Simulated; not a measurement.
# K2AgBiI6: normal modes and further scans, part 2 of 2

Aim: for K2AgBiI6, get the zone-centre phonons and trace the energy along mode 1.

DFT PBEsol, scalar-relativistic, plane waves, PAW.

### Step 7. Point x = -0.400 Å

Input file input.yaml:

```yaml
crystal:
  lattice:
    - [0.0, 5.9416080816, 5.9416080816]
    - [5.9416080816, 0.0, 5.9416080816]
    - [5.9416080816, 5.9416080816, 0.0]
  atoms:
    - { symbol: K, position: [0.75, 0.75, 0.7023962691] }
    - { symbol: K, position: [0.25, 0.25, 0.2023962691] }
    - { symbol: Ag, position: [0.5, 0.5, 0.4991475925] }
    - { symbol: Bi, position: [0.0, 0.0, 9.96053e-05] }
    - { symbol: I, position: [0.747284673, 0.252715327, 0.2596626695] }
    - { symbol: I, position: [0.2556630381, 0.2556630381, 0.7512843044] }
    - { symbol: I, position: [0.2586107492, 0.7413892508, 0.7483365933] }
    - { symbol: I, position: [0.252715327, 0.747284673, 0.2596626695] }
    - { symbol: I, position: [0.7413892508, 0.2586107492, 0.7483365933] }
    - { symbol: I, position: [0.7443369619, 0.7443369619, 0.2626103806] }
basis:
  ecutwfc: 420
kpoints:
  mp_grid: { grid: [6, 6, 6] }
hamiltonian:
  xc: pbesol
scf:
  occupations: { method: gaussian, width: 0.05 }
output:
  forces: true
  stress: true
  eigenvalues: true
```

Run with:

```bash
$ dft run input.yaml --threads 2 --pin off --max-ram 5120MiB --backend cpu --events-out ev --progress --plain --runs-dir out
```

The log of the run, shortened:

```text
Warning: RAYON_NUM_THREADS=2 ignored (pool sized by the plan → 2); use --threads N
[...]
Pseudopotentials: kind: paw
Pseudopotential: K, paw, valence charge 9, recommended cutoff 420 eV (normal), K.paw
Pseudopotential: Ag, paw, valence charge 19, recommended cutoff 420 eV (normal), Ag.paw
Pseudopotential: Bi, paw, valence charge 15, recommended cutoff 420 eV (normal), Bi.paw
Pseudopotential: I, paw, valence charge 17, recommended cutoff 420 eV (normal), I.paw
Functional definition: PBEsol
[...]
Crystal: 10 atoms, lattice volume = 419.510 Å³
Basis set: ecut = 420 eV, 8099 PW (Γ), exchange–correlation on 120×120×120 points (8 copies of the dense FFT grid, shifted against one another)
Bands: 93, of which v1, the nominal top of the filled ones, is band 77 counted from 1 (76 counted from 0)
Symmetry: 4 space group operations
[...]
SCF iter   7: F=-67397.525184 eV  HF=-67397.525184 eV  |F-HF|=1.67e-8  |Δ(HF+E_count)|=   3.15e-7  Δρ=3.27e-6  dr2=6.24e-8  ethr=6.49e-11  ⟨swp⟩=15.1  Hψ=22411  notcnv=0
[...]
SCF converged after 7 iterations
Free energy (F): -67397.525184 eV
[...]
E sigma→0 (E₀):  -67397.525184 eV
Fermi energy:    5.101718 eV
[...]
--- Forces (eV/Å), atoms counted from 1 ---
  atom   1  K     -0.03404842    -0.03404842     0.00017444
  atom   2  K     -0.03404842    -0.03404842    -0.00017444
  atom   3  Ag    -0.00288025    -0.00288025     0.00000000
  atom   4  Bi     0.00005115     0.00005115     0.00000000
  atom   5  I      0.00691496     0.02744849     0.00000000
  atom   6  I      0.00610198     0.00610198     0.00380062
  atom   7  I      0.00253019     0.02184758     0.00000000
  atom   8  I      0.02744849     0.00691496     0.00000000
[...]
--- Stress (GPa, compression-positive) ---
        0.102720       0.069569      -0.000000
        0.069569       0.102720       0.000000
       -0.000000       0.000000       0.045296
  P = ⅓ Tr σ = 0.0836 GPa (0.836 kbar)
--- Band table (eV; the first three rows and the last of 46) ---
[...]
```

Run time: 74 s. Hardware: 2 threads of Arm Neoverse V2, shared host; peak memory 1.6 GiB.

### Step 8. At x = 0.300 Å

Input file input.yaml:

```yaml
crystal:
  lattice:
    - [0.0, 5.9416080816, 5.9416080816]
    - [5.9416080816, 0.0, 5.9416080816]
    - [5.9416080816, 5.9416080816, 0.0]
  atoms:
    - { symbol: K, position: [0.75, 0.75, 0.7857027982] }
    - { symbol: K, position: [0.25, 0.25, 0.2857027982] }
    - { symbol: Ag, position: [0.5, 0.5, 0.5006393057] }
    - { symbol: Bi, position: [0.0, 0.0, -7.4704e-05] }
    - { symbol: I, position: [0.7421261786, 0.2578738214, 0.2526633146] }
    - { symbol: I, position: [0.2556630381, 0.2556630381, 0.739126455] }
    - { symbol: I, position: [0.2534522548, 0.7465477452, 0.7413372384] }
    - { symbol: I, position: [0.2578738214, 0.7421261786, 0.2526633146] }
    - { symbol: I, position: [0.7465477452, 0.2534522548, 0.7413372384] }
    - { symbol: I, position: [0.7443369619, 0.7443369619, 0.2504525312] }
basis:
  ecutwfc: 420
kpoints:
  mp_grid: { grid: [6, 6, 6] }
hamiltonian:
  xc: pbesol
scf:
  occupations: { method: gaussian, width: 0.05 }
output:
  forces: true
  stress: true
  eigenvalues: true
```

Run with:

```bash
$ dft run input.yaml --threads 2 --pin off --max-ram 5120MiB --backend cpu --events-out ev --progress --plain --runs-dir out
```

The log of the run, shortened:

```text
Warning: RAYON_NUM_THREADS=2 ignored (pool sized by the plan → 2); use --threads N
[...]
Pseudopotentials: kind: paw
Pseudopotential: K, paw, valence charge 9, recommended cutoff 420 eV (normal), K.paw
Pseudopotential: Ag, paw, valence charge 19, recommended cutoff 420 eV (normal), Ag.paw
Pseudopotential: Bi, paw, valence charge 15, recommended cutoff 420 eV (normal), Bi.paw
Pseudopotential: I, paw, valence charge 17, recommended cutoff 420 eV (normal), I.paw
Functional definition: PBEsol
[...]
Crystal: 10 atoms, lattice volume = 419.510 Å³
Basis set: ecut = 420 eV, 8099 PW (Γ), exchange–correlation on 120×120×120 points (8 copies of the dense FFT grid, shifted against one another)
Bands: 93, of which v1, the nominal top of the filled ones, is band 77 counted from 1 (76 counted from 0)
Symmetry: 4 space group operations
[...]
SCF iter   7: F=-67397.513707 eV  HF=-67397.513707 eV  |F-HF|=5.66e-9  |Δ(HF+E_count)|=   1.82e-7  Δρ=2.83e-6  dr2=5.44e-8  ethr=6.49e-11  ⟨swp⟩=15.0  Hψ=23020  notcnv=0
[...]
SCF converged after 7 iterations
Free energy (F): -67397.513707 eV
[...]
E sigma→0 (E₀):  -67397.513707 eV
Fermi energy:    5.110254 eV
[...]
--- Forces (eV/Å), atoms counted from 1 ---
  atom   1  K      0.03547458     0.03547458     0.00004382
  atom   2  K      0.03547458     0.03547458    -0.00004382
  atom   3  Ag     0.00224570     0.00224570     0.00000000
  atom   4  Bi    -0.00024350    -0.00024350     0.00000000
  atom   5  I     -0.00110564    -0.01854994     0.00000000
  atom   6  I     -0.01286025    -0.01286025     0.00329321
  atom   7  I     -0.00587185    -0.02171460     0.00000000
  atom   8  I     -0.01854994    -0.00110564     0.00000000
[...]
--- Stress (GPa, compression-positive) ---
        0.046083       0.035458       0.000000
        0.035458       0.046083       0.000000
        0.000000       0.000000       0.017195
  P = ⅓ Tr σ = 0.0365 GPa (0.365 kbar)
--- Band table (eV; the first three rows and the last of 46) ---
[...]
```

Wall time 75 s (2 threads of Arm Neoverse V2, shared host); peak memory 1.6 GiB.

### Step 9. At x = -0.200 Å

Input file input.yaml:

```yaml
crystal:
  lattice:
    - [0.0, 5.9416080816, 5.9416080816]
    - [5.9416080816, 0.0, 5.9416080816]
    - [5.9416080816, 5.9416080816, 0.0]
  atoms:
    - { symbol: K, position: [0.75, 0.75, 0.7261981345] }
    - { symbol: K, position: [0.25, 0.25, 0.2261981345] }
    - { symbol: Ag, position: [0.5, 0.5, 0.4995737962] }
    - { symbol: Bi, position: [0.0, 0.0, 4.98026e-05] }
    - { symbol: I, position: [0.7458108175, 0.2541891825, 0.2576628538] }
    - { symbol: I, position: [0.2556630381, 0.2556630381, 0.7478106331] }
    - { symbol: I, position: [0.2571368937, 0.7428631063, 0.7463367776] }
    - { symbol: I, position: [0.2541891825, 0.7458108175, 0.2576628538] }
    - { symbol: I, position: [0.7428631063, 0.2571368937, 0.7463367776] }
    - { symbol: I, position: [0.7443369619, 0.7443369619, 0.2591367093] }
basis:
  ecutwfc: 420
kpoints:
  mp_grid: { grid: [6, 6, 6] }
hamiltonian:
  xc: pbesol
scf:
  occupations: { method: gaussian, width: 0.05 }
output:
  forces: true
  stress: true
  eigenvalues: true
```

Run with:

```bash
$ dft run input.yaml --threads 2 --pin off --max-ram 5120MiB --backend cpu --events-out ev --progress --plain --runs-dir out
```

The log of the run, shortened:

```text
Warning: RAYON_NUM_THREADS=2 ignored (pool sized by the plan → 2); use --threads N
[...]
Pseudopotentials: kind: paw
Pseudopotential: K, paw, valence charge 9, recommended cutoff 420 eV (normal), K.paw
Pseudopotential: Ag, paw, valence charge 19, recommended cutoff 420 eV (normal), Ag.paw
Pseudopotential: Bi, paw, valence charge 15, recommended cutoff 420 eV (normal), Bi.paw
Pseudopotential: I, paw, valence charge 17, recommended cutoff 420 eV (normal), I.paw
Functional definition: PBEsol
[...]
Crystal: 10 atoms, lattice volume = 419.510 Å³
Basis set: ecut = 420 eV, 8099 PW (Γ), exchange–correlation on 120×120×120 points (8 copies of the dense FFT grid, shifted against one another)
Bands: 93, of which v1, the nominal top of the filled ones, is band 77 counted from 1 (76 counted from 0)
Symmetry: 4 space group operations
[...]
SCF iter   7: F=-67397.503276 eV  HF=-67397.503276 eV  |F-HF|=2.52e-8  |Δ(HF+E_count)|=   1.00e-7  Δρ=2.74e-6  dr2=7.75e-8  ethr=6.49e-11  ⟨swp⟩=15.1  Hψ=22895  notcnv=0
[...]
SCF converged after 7 iterations
Free energy (F): -67397.503276 eV
[...]
E sigma→0 (E₀):  -67397.503276 eV
Fermi energy:    5.116444 eV
[...]
--- Forces (eV/Å), atoms counted from 1 ---
  atom   1  K     -0.02809579    -0.02809579     0.00000321
  atom   2  K     -0.02809579    -0.02809579    -0.00000321
  atom   3  Ag    -0.00154007    -0.00154007     0.00000000
  atom   4  Bi     0.00025989     0.00025989     0.00000000
  atom   5  I      0.00479827     0.01494388    -0.00000000
  atom   6  I      0.01219948     0.01219948     0.00290477
  atom   7  I     -0.00019588     0.01353544    -0.00000000
  atom   8  I      0.01494388     0.00479827     0.00000000
[...]
--- Stress (GPa, compression-positive) ---
        0.008950       0.014631       0.000000
        0.014631       0.008950       0.000000
       -0.000000       0.000000      -0.002849
  P = ⅓ Tr σ = 0.0050 GPa (0.050 kbar)
--- Band table (eV; the first three rows and the last of 46) ---
[...]
```

It took 78 s on 2 threads of Arm Neoverse V2, shared host; peak memory 1.6 GiB.

### Step 10. The scan collected

Collected from the runs (energy zero: the undisturbed cell):

| x (Å) | ΔE (meV/cell) | force along the mode (eV/Å) | pressure (GPa) | gap on the mesh (eV) |
| --- | --- | --- | --- | --- |
| -0.400 | -31.5 | -0.109 | 0.1 | 0.60 |
| -0.200 | -9.6 | -0.091 | 0.0 | 0.60 |
| 0.000 | 0.0 | 0.000 | 0.0 | 0.60 |
| 0.300 | -20.0 | 0.114 | 0.0 | 0.60 |

### Step 11. Summary of results

This closing draws on all 2 parts.

| quantity | value |
| --- | --- |
| modes | 30 from 39i to 136 cm⁻¹ |
| harmonic wavenumber of the mode (freezing in a mode) | 39i cm⁻¹ |
| the same from the force at an amplitude of 0.200 Å (freezing in a mode) | 37i cm⁻¹ |
| lowest sampled point (freezing in a mode) | 31.5 meV/cell below the start, at x = -0.400 Å |
| step 3, run with mp_grid.grid [1, 1, 1] (against step 2) | converged, 8 SCF cycles; not a sound result |

In words: 9 modes are unstable at this geometry, the strongest at 39i cm⁻¹. Freezing in a mode: the force at the smallest amplitude gives 37i cm⁻¹ against 39i cm⁻¹ from the phonon run, so the curve is close to a parabola there. As the imaginary wavenumber says, the energy falls along the mode, by 31.5 meV/cell at x = -0.400 Å, the end of the range, so the minimum lies farther out. Cell and other modes are frozen, so the relaxed gain would be larger. The gap on the mesh stays at 0.60 eV. Spin-orbit coupling is left out, which matters for the bands of Bi, I.
